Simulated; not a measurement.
# SnH₂ (triplet): correlated methods under varied settings at angle H2–Sn1–H3 = 68.2°

Aim: run SnH₂ (triplet) at one geometry under a spread of methods and options, and see what each costs and gives.

Computed with an electronic-structure code, Gaussian basis. Level: the settings change from run to run.

14 further runs of the same task are left out: 13 that didn't finish, 1 set aside as unsound or not needed.

## Step 1: The system

The geometry derives from a PBE0/def2-TZVP stationary point (not a proven minimum). One angle is set to the value named; bond lengths are kept. No spin-orbit coupling is included. Elements past krypton take def2 core potentials.

3 atoms, charge 0, spin multiplicity 3.

Atoms are counted from 1 here; the program's logs count them from 0.

Bond lengths: Sn1–H2 1.715 Å, Sn1–H3 1.715 Å. Angles: H2–Sn1–H3 68.2°.

As a file:

```tsv
atom	x (Å)	y (Å)	z (Å)
Sn1	0.0000	-0.0237	0.0000
H2	0.0000	1.3964	-0.9615
H3	0.0000	1.3964	0.9615
```

## Step 2: CCSD(T) on ROHF/def2-SVP

in.yaml

```yaml
crystal:
  periodic: [false, false, false]
  atoms:
    - {symbol: Sn, position_ang: [0.000000, -0.023714, 0.000000]}
    - {symbol: H, position_ang: [0.000000, 1.396436, -0.961513]}
    - {symbol: H, position_ang: [0.000000, 1.396436, 0.961513]}
basis:
  gaussian: {orbitals: def2-SVP, point_charges: [{charge: 0.50, position_ang: [2.917, -0.018, -0.511]}]}
magnetization: {spin_polarized: false, initial_magnetization: 2}
correlation: {method: ccsd_t, electrons: all}
```

Started as:

```sh
$ dft run in.yaml --threads 1 --pin off --events-out ev --progress --plain --max-ram 2393MiB
```

Log:

```text
Functional definition: HF
  name "HF"
  cite "Fock, Z. Phys. 61, 126 (1930) doi:10.1007/BF01340294"
  parent pbe
  exchange = exact_x
  correlation = 0
444 factors; integrals over basis functions are off by at most 8.8e-4 eV
mean field evaluation 1: about -5833.5086 eV, gradient 7.6e0 eV
mean field evaluation 2: about -5833.5156 eV, gradient 7.6e0 eV
mean field evaluation 4: about -5834.0828 eV, gradient 1.1e0 eV
mean field evaluation 8: about -5834.0995 eV, gradient 4.2e-3 eV
mean field evaluation 16: about -5834.0906 eV, gradient 2.8e-1 eV
mean field evaluation 32: about -5833.1984 eV, gradient 6.6e-1 eV
mean field evaluation 64: about -5833.1962 eV, gradient 5.8e-1 eV
mean field evaluation 96: about -5830.6775 eV, gradient 7.8e-4 eV
mean field -5834.09945141 eV, -214.3992003445 hartree, gradient 7.6e-7 eV, S^2 2.000000; 4 other end points of the search recorded, 0 dependent functions left out
mean field evaluation 128: about -5834.1502 eV, gradient 4.2e-1 eV
determinant -5834.09945141 eV, -214.3992003445 hartree, with singles and doubles -5837.71417968 eV, -214.5320391586 hartree
determinant -5833.19863262 eV, -214.3660958648 hartree, with singles and doubles -5837.02036113 eV, -214.5065417970 hartree
determinant -5830.67751639 eV, -214.2734465523 hartree, with singles and doubles -5834.35832681 eV, -214.4087138401 hartree
reference -5834.09945141 eV, -214.3992003445 hartree; 13, 11 occupied and 23, 25 virtual orbitals, 444 factors
second order -2.98060469 eV of doubles, -0.04522277 eV of singles
cycle   1  -3.61493178 eV  change   -2.0e-4 eV  update   5.9e-4
cycle   2  -3.61513431 eV  change   -2.0e-4 eV  update   4.4e-4
cycle   3  -3.61517077 eV  change   -3.6e-5 eV  update   2.6e-4
cycle   4  -3.61513504 eV  change    3.6e-5 eV  update   2.1e-4
cycle   5  -3.61534054 eV  change   -2.1e-4 eV  update   1.7e-4
cycle   6  -3.61530904 eV  change    3.2e-5 eV  update   8.8e-5
cycle   7  -3.61521161 eV  change    9.7e-5 eV  update   3.1e-5
cycle   8  -3.61519214 eV  change    1.9e-5 eV  update   1.1e-5
perturbative correction -0.09997777 eV, -0.0036741154 hartree
Total energy: -5837.81462132 eV, -214.5357303206 hartree
```

Wall time 3 s (1 thread of Arm Neoverse V2, shared host).

From the report: correlation -3.7152 eV; T1 0.013; largest double amplitude 0.08.

## Step 3: MRCISD+Q(relaxed)(2,3)/def2-SVP

in.yaml

```yaml
crystal:
  periodic: [false, false, false]
  atoms:
    - {symbol: Sn, position_ang: [0.000000, -0.023714, 0.000000]}
    - {symbol: H, position_ang: [0.000000, 1.396436, -0.961513]}
    - {symbol: H, position_ang: [0.000000, 1.396436, 0.961513]}
basis:
  gaussian: {orbitals: def2-SVP}
magnetization: {spin_polarized: false, initial_magnetization: 2}
correlation: {method: fic_mrcisd_q_relaxed, electrons: outside_noble_gas, active_space: {window: {electrons: 2, orbitals: 3}}}
```

Same command.

Log:

```text
Functional definition: HF
  name "HF"
  cite "Fock, Z. Phys. 61, 126 (1930) doi:10.1007/BF01340294"
  parent pbe
  exchange = exact_x
  correlation = 0
444 factors; integrals over basis functions are off by at most 8.8e-4 eV
mean field evaluation 1: about -5833.3126 eV, gradient 7.6e0 eV
mean field evaluation 2: about -5833.3192 eV, gradient 7.6e0 eV
mean field evaluation 4: about -5833.9143 eV, gradient 1.1e0 eV
mean field evaluation 8: about -5833.9324 eV, gradient 3.8e-3 eV
mean field evaluation 16: about -5832.8761 eV, gradient 1.1e-1 eV
mean field evaluation 32: about -5832.8761 eV, gradient 7.3e-4 eV
mean field -5833.93241239 eV, -214.3930617738 hartree, gradient 8.0e-7 eV, S^2 2.000000; 4 other end points of the search recorded, 0 dependent functions left out
reference -5833.93241239 eV, -214.3930617738 hartree; 13, 11 occupied and 23, 25 virtual orbitals, 444 factors
state -5833.93241239 eV, -214.3930617738 hartree
contracted CI cycle   1: correlation 0.00000000 eV, 0.0000000000 hartree, residual 1.05e1 eV
contracted CI cycle   2: correlation -2.23620025 eV, -0.0821788435 hartree, residual 1.82e0 eV
contracted CI cycle   3: correlation -2.33567996 eV, -0.0858346555 hartree, residual 6.13e-1 eV
contracted CI cycle   4: correlation -2.34632760 eV, -0.0862259488 hartree, residual 1.86e-1 eV
contracted CI cycle   5: correlation -2.34720921 eV, -0.0862583475 hartree, residual 5.18e-2 eV
contracted CI cycle   6: correlation -2.34729558 eV, -0.0862615214 hartree, residual 1.98e-2 eV
contracted CI cycle   7: correlation -2.34730671 eV, -0.0862619305 hartree, residual 7.37e-3 eV
contracted CI cycle   8: correlation -2.34730786 eV, -0.0862619726 hartree, residual 1.99e-3 eV
contracted CI cycle   9: correlation -2.34730795 eV, -0.0862619760 hartree, residual 5.65e-4 eV
state -5833.93241239 eV, -214.3930617738 hartree; corrected -5836.45154068 eV, -214.4856380310 hartree
WARN: 1 active orbitals are nearly empty or full. The corrections depend on them more than the energy does, and are more stable in an active space without them
Total energy: -5836.45154068 eV, -214.4856380310 hartree
```

Wall time 1.3 s (1 thread of Arm Neoverse V2, shared host).

From the report: 2 determinants; active occupations 1.00, 1.00, 0.00. The report marks this result as in doubt.

## Step 4: NEVPT2(2,4)/def2-SVP

in.yaml: that of step 3 with these lines changed.

```diff
@@ -9,2 +9,4 @@
 magnetization: {spin_polarized: false, initial_magnetization: 2}
-correlation: {method: fic_mrcisd_q_relaxed, electrons: outside_noble_gas, active_space: {window: {electrons: 2, orbitals: 3}}}
+correlation: {method: sc_nevpt2, electrons: outside_noble_gas, active_space: {window: {electrons: 2, orbitals: 4}}}
+accuracy: high
+scf: {lower_state_search: full}
```

Same command.

Log:

```text
Functional definition: HF
  name "HF"
  cite "Fock, Z. Phys. 61, 126 (1930) doi:10.1007/BF01340294"
  parent pbe
  exchange = exact_x
  correlation = 0
840 factors; integrals over basis functions are off by at most 2.7e-9 eV
mean field evaluation 1: about -5833.2788 eV, gradient 7.6e0 eV
mean field evaluation 2: about -5833.3241 eV, gradient 7.6e0 eV
mean field evaluation 4: about -5833.9128 eV, gradient 1.1e0 eV
mean field evaluation 8: about -5833.9310 eV, gradient 2.8e-1 eV
mean field evaluation 16: about -5833.9325 eV, gradient 9.0e-9 eV
mean field evaluation 32: about -5832.9908 eV, gradient 1.0e0 eV
mean field evaluation 64: about -5833.7788 eV, gradient 2.4e0 eV
mean field evaluation 96: about -5832.1861 eV, gradient 9.6e0 eV
mean field evaluation 128: about -5833.8854 eV, gradient 5.0e-1 eV
mean field -5833.93247403 eV, -214.3930640392 hartree, gradient 9.0e-9 eV, S^2 2.000000; 8 other end points of the search recorded, 0 dependent functions left out
reference -5833.93247403 eV, -214.3930640392 hartree; 13, 11 occupied and 23, 25 virtual orbitals, 840 factors
state -5834.00163050 eV, -214.3956054924 hartree
state -5834.00163050 eV, -214.3956054924 hartree; corrected -5835.77893171 eV, -214.4609201075 hartree
Total energy: -5835.77893171 eV, -214.4609201075 hartree
```

Run time: 2.4 s. Hardware: 1 thread of Arm Neoverse V2, shared host.

From the report: 8 determinants; active occupations 1.00, 1.00, 0.00, 0.00.

## Step 5: MRCISD+Q(2,3)/def2-SVP

in.yaml

```yaml
crystal:
  periodic: [false, false, false]
  atoms:
    - {symbol: Sn, position_ang: [0.000000, -0.023714, 0.000000]}
    - {symbol: H, position_ang: [0.000000, 1.396436, -0.961513]}
    - {symbol: H, position_ang: [0.000000, 1.396436, 0.961513]}
basis:
  gaussian: {orbitals: def2-SVP}
magnetization: {spin_polarized: false, initial_magnetization: 2}
correlation: {method: fic_mrcisd_q, electrons: outside_noble_gas, active_space: {window: {electrons: 2, orbitals: 3}, states: [{multiplicity: 3, weights: [1, 1, 1]}], root: 2}}
```

The command is unchanged.

Log:

```text
Functional definition: HF
  name "HF"
  cite "Fock, Z. Phys. 61, 126 (1930) doi:10.1007/BF01340294"
  parent pbe
  exchange = exact_x
  correlation = 0
782 factors; integrals over basis functions are off by at most 1.2e-7 eV
mean field evaluation 1: about -5833.3121 eV, gradient 7.6e0 eV
mean field evaluation 2: about -5833.3191 eV, gradient 7.6e0 eV
mean field evaluation 4: about -5833.9140 eV, gradient 1.1e0 eV
mean field evaluation 8: about -5833.9325 eV, gradient 4.1e-3 eV
mean field evaluation 16: about -5832.8762 eV, gradient 1.1e-1 eV
mean field evaluation 32: about -5832.8762 eV, gradient 3.1e-5 eV
mean field -5833.93247401 eV, -214.3930640382 hartree, gradient 7.2e-7 eV, S^2 2.000000; 4 other end points of the search recorded, 0 dependent functions left out
reference -5833.93247401 eV, -214.3930640382 hartree; 13, 11 occupied and 23, 25 virtual orbitals, 782 factors
state -5833.83999502 eV, -214.3896654982 hartree
state -5830.56750962 eV, -214.2694038779 hartree
state -5826.34117036 eV, -214.1140887748 hartree
contracted CI cycle   1: correlation 0.00000000 eV, 0.0000000000 hartree, residual 1.06e1 eV
contracted CI cycle   2: correlation -2.31423629 eV, -0.0850466150 hartree, residual 1.83e0 eV
contracted CI cycle   3: correlation -2.41454165 eV, -0.0887327691 hartree, residual 6.44e-1 eV
contracted CI cycle   4: correlation -2.42594938 eV, -0.0891519954 hartree, residual 1.86e-1 eV
contracted CI cycle   5: correlation -2.42689159 eV, -0.0891866210 hartree, residual 4.32e-2 eV
contracted CI cycle   6: correlation -2.42694139 eV, -0.0891884512 hartree, residual 1.16e-2 eV
contracted CI cycle   7: correlation -2.42694504 eV, -0.0891885851 hartree, residual 3.77e-3 eV
contracted CI cycle   8: correlation -2.42694549 eV, -0.0891886016 hartree, residual 1.30e-3 eV
contracted CI cycle   9: correlation -2.42694553 eV, -0.0891886033 hartree, residual 4.16e-4 eV
state -5833.83999502 eV, -214.3896654982 hartree; corrected -5836.44190285 eV, -214.4852838474 hartree
contracted CI cycle   1: correlation 0.00000000 eV, 0.0000000000 hartree, residual 1.06e1 eV
contracted CI cycle   2: correlation -2.28237659 eV, -0.0838757925 hartree, residual 1.72e0 eV
contracted CI cycle   3: correlation -2.37593200 eV, -0.0873138905 hartree, residual 6.25e-1 eV
contracted CI cycle   4: correlation -2.39236292 eV, -0.0879177158 hartree, residual 3.21e-1 eV
contracted CI cycle   5: correlation -2.39610368 eV, -0.0880551861 hartree, residual 1.34e-1 eV
contracted CI cycle   6: correlation -2.39690820 eV, -0.0880847517 hartree, residual 6.88e-2 eV
contracted CI cycle   7: correlation -2.39706320 eV, -0.0880904480 hartree, residual 3.05e-2 eV
contracted CI cycle   8: correlation -2.39708926 eV, -0.0880914056 hartree, residual 1.18e-2 eV
contracted CI cycle   9: correlation -2.39709336 eV, -0.0880915560 hartree, residual 3.86e-3 eV
contracted CI cycle  10: correlation -2.39709380 eV, -0.0880915723 hartree, residual 1.29e-3 eV
contracted CI cycle  11: correlation -2.39709384 eV, -0.0880915738 hartree, residual 3.58e-4 eV
state -5830.56750962 eV, -214.2694038779 hartree; corrected -5833.18462751 eV, -214.3655811866 hartree
contracted CI cycle   1: correlation 0.00000000 eV, 0.0000000000 hartree, residual 1.08e1 eV
contracted CI cycle   2: correlation -2.83533139 eV, -0.1041965066 hartree, residual 2.67e0 eV
contracted CI cycle   3: correlation -3.95473380 eV, -0.1453337864 hartree, residual 5.50e0 eV
contracted CI cycle   4: correlation -2.87968540 eV, -0.1058264865 hartree, residual 2.15e0 eV
contracted CI cycle   5: correlation -3.06716224 eV, -0.1127161333 hartree, residual 1.20e0 eV
contracted CI cycle   6: correlation -3.14165353 eV, -0.1154536377 hartree, residual 8.49e-1 eV
contracted CI cycle   7: correlation -3.18122807 eV, -0.1169079751 hartree, residual 6.25e-1 eV
contracted CI cycle   8: correlation -3.15667492 eV, -0.1160056636 hartree, residual 7.05e-1 eV
contracted CI cycle   9: correlation -3.16724029 eV, -0.1163939339 hartree, residual 1.78e-1 eV
contracted CI cycle  10: correlation -3.16801424 eV, -0.1164223759 hartree, residual 5.00e-2 eV
contracted CI cycle  11: correlation -3.16822040 eV, -0.1164299521 hartree, residual 8.13e-2 eV
contracted CI cycle  12: correlation -3.16804202 eV, -0.1164233970 hartree, residual 2.74e-2 eV
contracted CI cycle  13: correlation -3.16806243 eV, -0.1164241468 hartree, residual 9.00e-3 eV
contracted CI cycle  14: correlation -3.16806489 eV, -0.1164242373 hartree, residual 4.00e-3 eV
contracted CI cycle  15: correlation -3.16807030 eV, -0.1164244362 hartree, residual 2.42e-2 eV
contracted CI cycle  16: correlation -3.16806500 eV, -0.1164242415 hartree, residual 3.19e-3 eV
contracted CI cycle  17: correlation -3.16806535 eV, -0.1164242543 hartree, residual 1.32e-3 eV
contracted CI cycle  18: correlation -3.16806541 eV, -0.1164242565 hartree, residual 5.75e-4 eV
contracted CI cycle  19: correlation -3.16806545 eV, -0.1164242578 hartree, residual 1.08e-3 eV
contracted CI cycle  20: correlation -3.16806542 eV, -0.1164242567 hartree, residual 4.61e-4 eV
contracted CI cycle  21: correlation -3.16806542 eV, -0.1164242569 hartree, residual 1.43e-4 eV
contracted CI cycle  22: correlation -3.16806542 eV, -0.1164242569 hartree, residual 4.15e-5 eV
state -5826.34117036 eV, -214.1140887748 hartree; corrected -5830.28971067 eV, -214.2591949549 hartree
Total energy: -5830.28971067 eV, -214.2591949549 hartree
```

Run time: 1.6 s. Hardware: 1 thread of Arm Neoverse V2, shared host.

From the report: 2 determinants; active occupations (of the averaged states) 0.67, 0.67, 0.67.

[end of part 1 of 2]
